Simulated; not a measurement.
# RhPb: one candidate structure, part 2 of 2

Where does RhPb go from the start given, structure reported for this formula (P6/mmm, No. 191)?

DFT PBE, scalar-relativistic, plane waves, PAW. The steps go on from the part before.

### 4 Relaxing cell and atoms

Input file input.yaml:

```yaml
crystal:
  lattice:
    - [5.7627732102, 0.0, 0.0]
    - [-2.8813866051, 4.9907079963, 0.0]
    - [0.0, 0.0, 4.5045507972]
  atoms:
    - { symbol: Rh, position: [0.5, 0.0, 0.0] }
    - { symbol: Rh, position: [0.5, 0.5, 0.0] }
    - { symbol: Rh, position: [0.0, 0.5, 0.0] }
    - { symbol: Pb, position: [0.3333333333, 0.6666666667, 0.5] }
    - { symbol: Pb, position: [0.6666666667, 0.3333333333, 0.5] }
    - { symbol: Pb, position: [0.0, 0.0, 0.0] }
basis:
  ecutwfc: 420
kpoints:
  mp_grid: { grid: [6, 6, 8] }
hamiltonian:
  xc: pbe
scf:
  occupations: { method: gaussian, width: 0.1 }
output:
  forces: true
  stress: true
  eigenvalues: true
relax:
  adjacent_minimum: "off"
  f_tol: 0.01
  max_steps: 80
  cell: { stress_tol: 0.05 }
```

The run is started by

```sh
> dft run input.yaml --threads 1 --pin off --max-ram 2560MiB --backend cpu --events-out ev --progress --plain --runs-dir out
```

Output (excerpt; [...] marks lines left out):

```text
Warning: RAYON_NUM_THREADS=1 ignored (pool sized by the plan → 1); use --threads N
[...]
Pseudopotentials: kind: paw
Pseudopotential: Rh, paw, valence charge 17, recommended cutoff 420 eV (normal), Rh.paw
Pseudopotential: Pb, paw, valence charge 14, recommended cutoff 420 eV (normal), Pb.paw
Functional definition: PBE
[...]
Crystal: 6 atoms, lattice volume = 129.552 Å³
Basis set: ecut = 420 eV, 2571 PW (Γ), exchange–correlation on 80×80×64 points (8 copies of the dense FFT grid, shifted against one another)
Bands: 56, of which v1, the nominal top of the filled ones, is band 47 counted from 1 (46 counted from 0)
Symmetry: 24 space group operations
Space group: P6/mmm (ITA 191), of the structure as read, at distance tolerance 5.1e-5 Å
k-points: 35 of 288
[...]
SCF iter   1: F=—  HF=-54928.322185 eV  |F-HF|=—  |Δ(HF+E_count)|=         —  Δρ=4.60e-3  dr2=2.07e-2  ethr=1.77e-3  ⟨swp⟩=8.0  Hψ=8242  notcnv=0  defer=8
[...]
       -0.000000       0.000000      -0.016206
  P = ⅓ Tr σ = -0.0139 GPa (-0.139 kbar)
--- Band table (eV; the first three rows and the last of 35) ---
[...]
--- Relaxed structure (3 steps of the walk, 3 accepted, 1 SCFs on fresh bases) ---
  F+E_penalty+E_count = -54928.32289614 eV   max|allowed force component| = 8.018e-17 eV/Å   (the final SCF, on the basis selected at the relaxed cell)
  cell:  # Å, volume = 129.4630 Å³
    - [5.753864943086926, 2.924572273128681e-33, -7.311430682821703e-35]
    - [-2.876932471543463, 4.982993210657981, -1.2173996431920646e-34]
    - [-5.715080172272356e-35, -1.4287700430680889e-34, 4.51539588613939]
  atoms:
    - { symbol: Rh, position: [0.5, -9.325992829865054e-35, 0.0] }
    - { symbol: Rh, position: [0.5, 0.5000000000000001, 5.345529420184391e-51] }
    - { symbol: Rh, position: [5.551115123125783e-17, 0.5000000000000001, 0.0] }
    - { symbol: Pb, position: [0.3333333333333333, 0.6666666666666667, 0.5] }
    - { symbol: Pb, position: [0.6666666666666667, 0.3333333333333333, 0.5] }
    - { symbol: Pb, position: [-1.2167782531900505e-34, -3.215859596505189e-35, 0.0] }
```

Wall time 32 s (1 thread of Intel Xeon 6975P-C (Granite Rapids), shared host); peak memory 0.54 GiB.

Step by step:

```
step  energy from step 1 (eV/cell)  largest force component (eV/Å)  pressure (GPa)  volume (Å³)
   1                        0.0000                          0.0000           -0.09       129.55
   2                       -0.0002                          0.0000            0.19       129.23
   3                       -0.0006                          0.0000           -0.01       129.46
   4                       -0.0006                          0.0000           -0.01       129.46
```

Step 1 is the start. Step 4 repeats the geometry before it on a plane-wave basis chosen anew for that cell, so its energy need not be comparable with the rows above.

|  | before | after | change |
| --- | --- | --- | --- |
| a (Å) | 5.763 | 5.754 | -0.2 % |
| b (Å) | 5.763 | 5.754 | -0.2 % |
| c (Å) | 4.505 | 4.515 | +0.2 % |
| volume (Å³/atom) | 21.59 | 21.58 | -0.1 % |
| shortest distance (Å) | 2.800 | 2.803 | +0.1 % |
| space group (0.01 Å) | P6/mmm | P6/mmm | same |

The run keeps the 24 symmetry operations of the start, so it could not have lowered the symmetry.

### 5 Relaxing again on a mesh for the new cell

Edit input.yaml of step 4 so:

```diff
@@ -2,5 +2,5 @@
   lattice:
-    - [5.7627732102, 0.0, 0.0]
-    - [-2.8813866051, 4.9907079963, 0.0]
-    - [0.0, 0.0, 4.5045507972]
+    - [5.7538649431, 0.0, 0.0]
+    - [-2.8769324715, 4.9829932107, 0.0]
+    - [0.0, 0.0, 4.5153958861]
   atoms:
@@ -15,3 +15,3 @@
 kpoints:
-  mp_grid: { grid: [6, 6, 8] }
+  mp_grid: { grid: [12, 12, 8] }
 hamiltonian:
```

The run is started by

```sh
> dft run input.yaml --threads 1 --pin off --max-ram 2560MiB --backend cpu --events-out ev --progress --plain --runs-dir out
```

Output (excerpt; [...] marks lines left out):

```text
Warning: RAYON_NUM_THREADS=1 ignored (pool sized by the plan → 1); use --threads N
[...]
Pseudopotentials: kind: paw
Pseudopotential: Rh, paw, valence charge 17, recommended cutoff 420 eV (normal), Rh.paw
Pseudopotential: Pb, paw, valence charge 14, recommended cutoff 420 eV (normal), Pb.paw
Functional definition: PBE
[...]
Crystal: 6 atoms, lattice volume = 129.463 Å³
Basis set: ecut = 420 eV, 2571 PW (Γ), exchange–correlation on 80×80×64 points (8 copies of the dense FFT grid, shifted against one another)
Bands: 56, of which v1, the nominal top of the filled ones, is band 47 counted from 1 (46 counted from 0)
Symmetry: 24 space group operations
Space group: P6/mmm (ITA 191), of the structure as read, at distance tolerance 5.1e-5 Å
k-points: 95 of 1152
[...]
        0.000000       0.000297       0.000000
        0.000000       0.000000      -0.000718
  P = ⅓ Tr σ = -0.0000 GPa (-0.000 kbar)
--- Band table (eV; the first three rows and the last of 95) ---
[...]
--- Relaxed structure (3 steps of the walk, 2 accepted, 1 SCFs on fresh bases) ---
  F+E_penalty+E_count = -54928.32339567 eV   max|allowed force component| = 3.701e-17 eV/Å   (the final SCF, on the basis selected at the relaxed cell)
  cell:  # Å, volume = 129.3950 Å³
    - [5.752901738033786, -2.88628769843773e-11, 0.0]
    - [-2.8764508689918973, 4.982159050627339, 0.0]
    - [0.0, 0.0, 4.514535396528242]
  atoms:
    - { symbol: Rh, position: [0.5, -4.0389678347315804e-28, 0.0] }
    - { symbol: Rh, position: [0.5, 0.49999999999999994, 0.0] }
    - { symbol: Rh, position: [-2.7755575615628914e-17, 0.5, 0.0] }
    - { symbol: Pb, position: [0.33333333333333337, 0.6666666666666667, 0.49999999999999994] }
    - { symbol: Pb, position: [0.6666666666666667, 0.3333333333333333, 0.49999999999999994] }
    - { symbol: Pb, position: [4.091858004842643e-37, 4.69705609463201e-37, 0.0] }
```

It took 74 s on 1 thread of Intel Xeon 6975P-C (Granite Rapids), shared host; peak memory 0.75 GiB.

Step by step:

| step | energy from step 1 (eV/cell) | largest force component (eV/Å) | pressure (GPa) | volume (Å³) |
| --- | --- | --- | --- | --- |
| 1 | 0.0000 | 0.0000 | -0.06 | 129.46 |
| 2 | 0.0000 | 0.0000 | 0.10 | 129.28 |
| 3 | 0.0000 | 0.0000 | 0.00 | 129.40 |
| 4 | 0.0000 | 0.0000 | 0.00 | 129.40 |

Step 1 is the start. Step 4 repeats the geometry before it on a plane-wave basis chosen anew for that cell, so its energy need not be comparable with the rows above. Step 2 was tried and not accepted.

|  | before | after | change |
| --- | --- | --- | --- |
| a (Å) | 5.754 | 5.753 | 0.0 % |
| b (Å) | 5.754 | 5.753 | 0.0 % |
| c (Å) | 4.515 | 4.515 | 0.0 % |
| volume (Å³/atom) | 21.58 | 21.57 | -0.1 % |
| shortest distance (Å) | 2.803 | 2.802 | 0.0 % |
| space group (0.01 Å) | P6/mmm | P6/mmm | same |

The run keeps the 24 symmetry operations of the start, so it could not have lowered the symmetry.

### 6 Variant: mp_grid.grid [15, 15, 10], occupations.method cold, occupations.width 0.001

Input file input.yaml:

```yaml
crystal:
  lattice:
    - [5.752901738, 0.0, 0.0]
    - [-2.876450869, 4.9821590506, 0.0]
    - [0.0, 0.0, 4.5145353965]
  atoms:
    - { symbol: Rh, position: [0.5, 0.0, 0.0] }
    - { symbol: Rh, position: [0.5, 0.5, 0.0] }
    - { symbol: Rh, position: [0.0, 0.5, 0.0] }
    - { symbol: Pb, position: [0.3333333333, 0.6666666667, 0.5] }
    - { symbol: Pb, position: [0.6666666667, 0.3333333333, 0.5] }
    - { symbol: Pb, position: [0.0, 0.0, 0.0] }
basis:
  ecutwfc: 420
kpoints:
  mp_grid: { grid: [15, 15, 10] }
hamiltonian:
  xc: pbe
scf:
  occupations: { method: cold, width: 0.001 }
output:
  forces: true
  eigenvalues: true
  stress: true
```

The run is started by

```sh
> dft run input.yaml --threads 1 --pin off --max-ram 2560MiB --backend cpu --events-out ev --progress --plain --runs-dir out
```

Output (excerpt; [...] marks lines left out):

```text
Warning: RAYON_NUM_THREADS=1 ignored (pool sized by the plan → 1); use --threads N
[...]
Pseudopotentials: kind: paw
Pseudopotential: Rh, paw, valence charge 17, recommended cutoff 420 eV (normal), Rh.paw
Pseudopotential: Pb, paw, valence charge 14, recommended cutoff 420 eV (normal), Pb.paw
Functional definition: PBE
[...]
Crystal: 6 atoms, lattice volume = 129.395 Å³
Basis set: ecut = 420 eV, 2571 PW (Γ), exchange–correlation on 80×80×64 points (8 copies of the dense FFT grid, shifted against one another)
Bands: 56, of which v1, the nominal top of the filled ones, is band 47 counted from 1 (46 counted from 0)
Symmetry: 24 space group operations
Space group: P6/mmm (ITA 191), of the structure as read, at distance tolerance 5.1e-5 Å
k-points: 162 of 2250
[...]
SCF iter   1: F=—  HF=-54928.317894 eV  |F-HF|=—  |Δ(HF+E_count)|=         —  Δρ=4.81e-3  dr2=2.20e-2  ethr=1.77e-3  ⟨swp⟩=6.9  Hψ=36498  notcnv=0
[...]
SCF converged after 8 iterations
Stability not checked: this state was not tested for a lower state beside it, because cold or Methfessel-Paxton smearing, or corrected tetrahedra, fill the levels in a way that the test cannot read (fill_not_monotonic; see scf.lower_state_search)
Free energy (F): -54928.317557 eV
[...]
E sigma→0 (E₀):  -54928.317556 eV
Entropy (-TS):   -0.000001 eV (-0.000 meV/atom)
Fermi energy:    14.634468 eV
[...]
--- Forces (eV/Å), atoms counted from 1 ---
  atom   1  Rh     0.00000000     0.00000000     0.00000000
  atom   2  Rh     0.00000000    -0.00000000     0.00000000
  atom   3  Rh     0.00000000     0.00000000     0.00000000
  atom   4  Pb    -0.00000000    -0.00000000     0.00000000
  atom   5  Pb    -0.00000000     0.00000000    -0.00000000
  atom   6  Pb     0.00000000    -0.00000000     0.00000000
[...]
--- Stress (GPa, compression-positive) ---
       -0.040554      -0.000000       0.000000
        0.000000      -0.040554       0.000000
        0.000000       0.000000       0.180830
  P = ⅓ Tr σ = 0.0332 GPa (0.332 kbar)
--- Band table (eV; the first three rows and the last of 162) ---
[...]
```

Run time: 33 s. Hardware: 1 thread of Intel Xeon 6975P-C (Granite Rapids), shared host; peak memory 0.97 GiB.

```csv
run,ending,energy change,pressure (GPa),gap (eV),force (eV/Å),cycles,time
step 5,converged,0,0.0,0.00,0.00,-,74 s
variant,converged,+0.2 meV/atom (σ→0),0.0,0.00,0.00,8,33 s
```

Changing the k-point mesh and smearing hardly moves the energy: +0.2 meV/atom.

### 7 Results

The summary covers parts 1 to 2. Changes of volume or cell count from the first structure of part 1.

Formation energies count from the elements, computed with the same settings in runs not shown here.

```
                          quantity                                                                       value
                              cell  a = 5.753 Å, b = 5.753 Å, c = 4.515 Å, α = 90.00°, β = 90.00°, γ = 120.00°
                       space group                                                            P6/mmm (No. 191)
                            volume                                                               21.57 Å³/atom
                   gap on the mesh                                                                none (metal)
formation energy from the elements                                                              -0.069 eV/atom
```

The space group stayed P6/mmm, and from the first guess the volume went from 20.61 to 21.57 Å³/atom. With -0.07 eV/atom it lies under the elements, which doesn't yet make it stable against other compounds of them. The runs treat Pb without spin-orbit coupling.
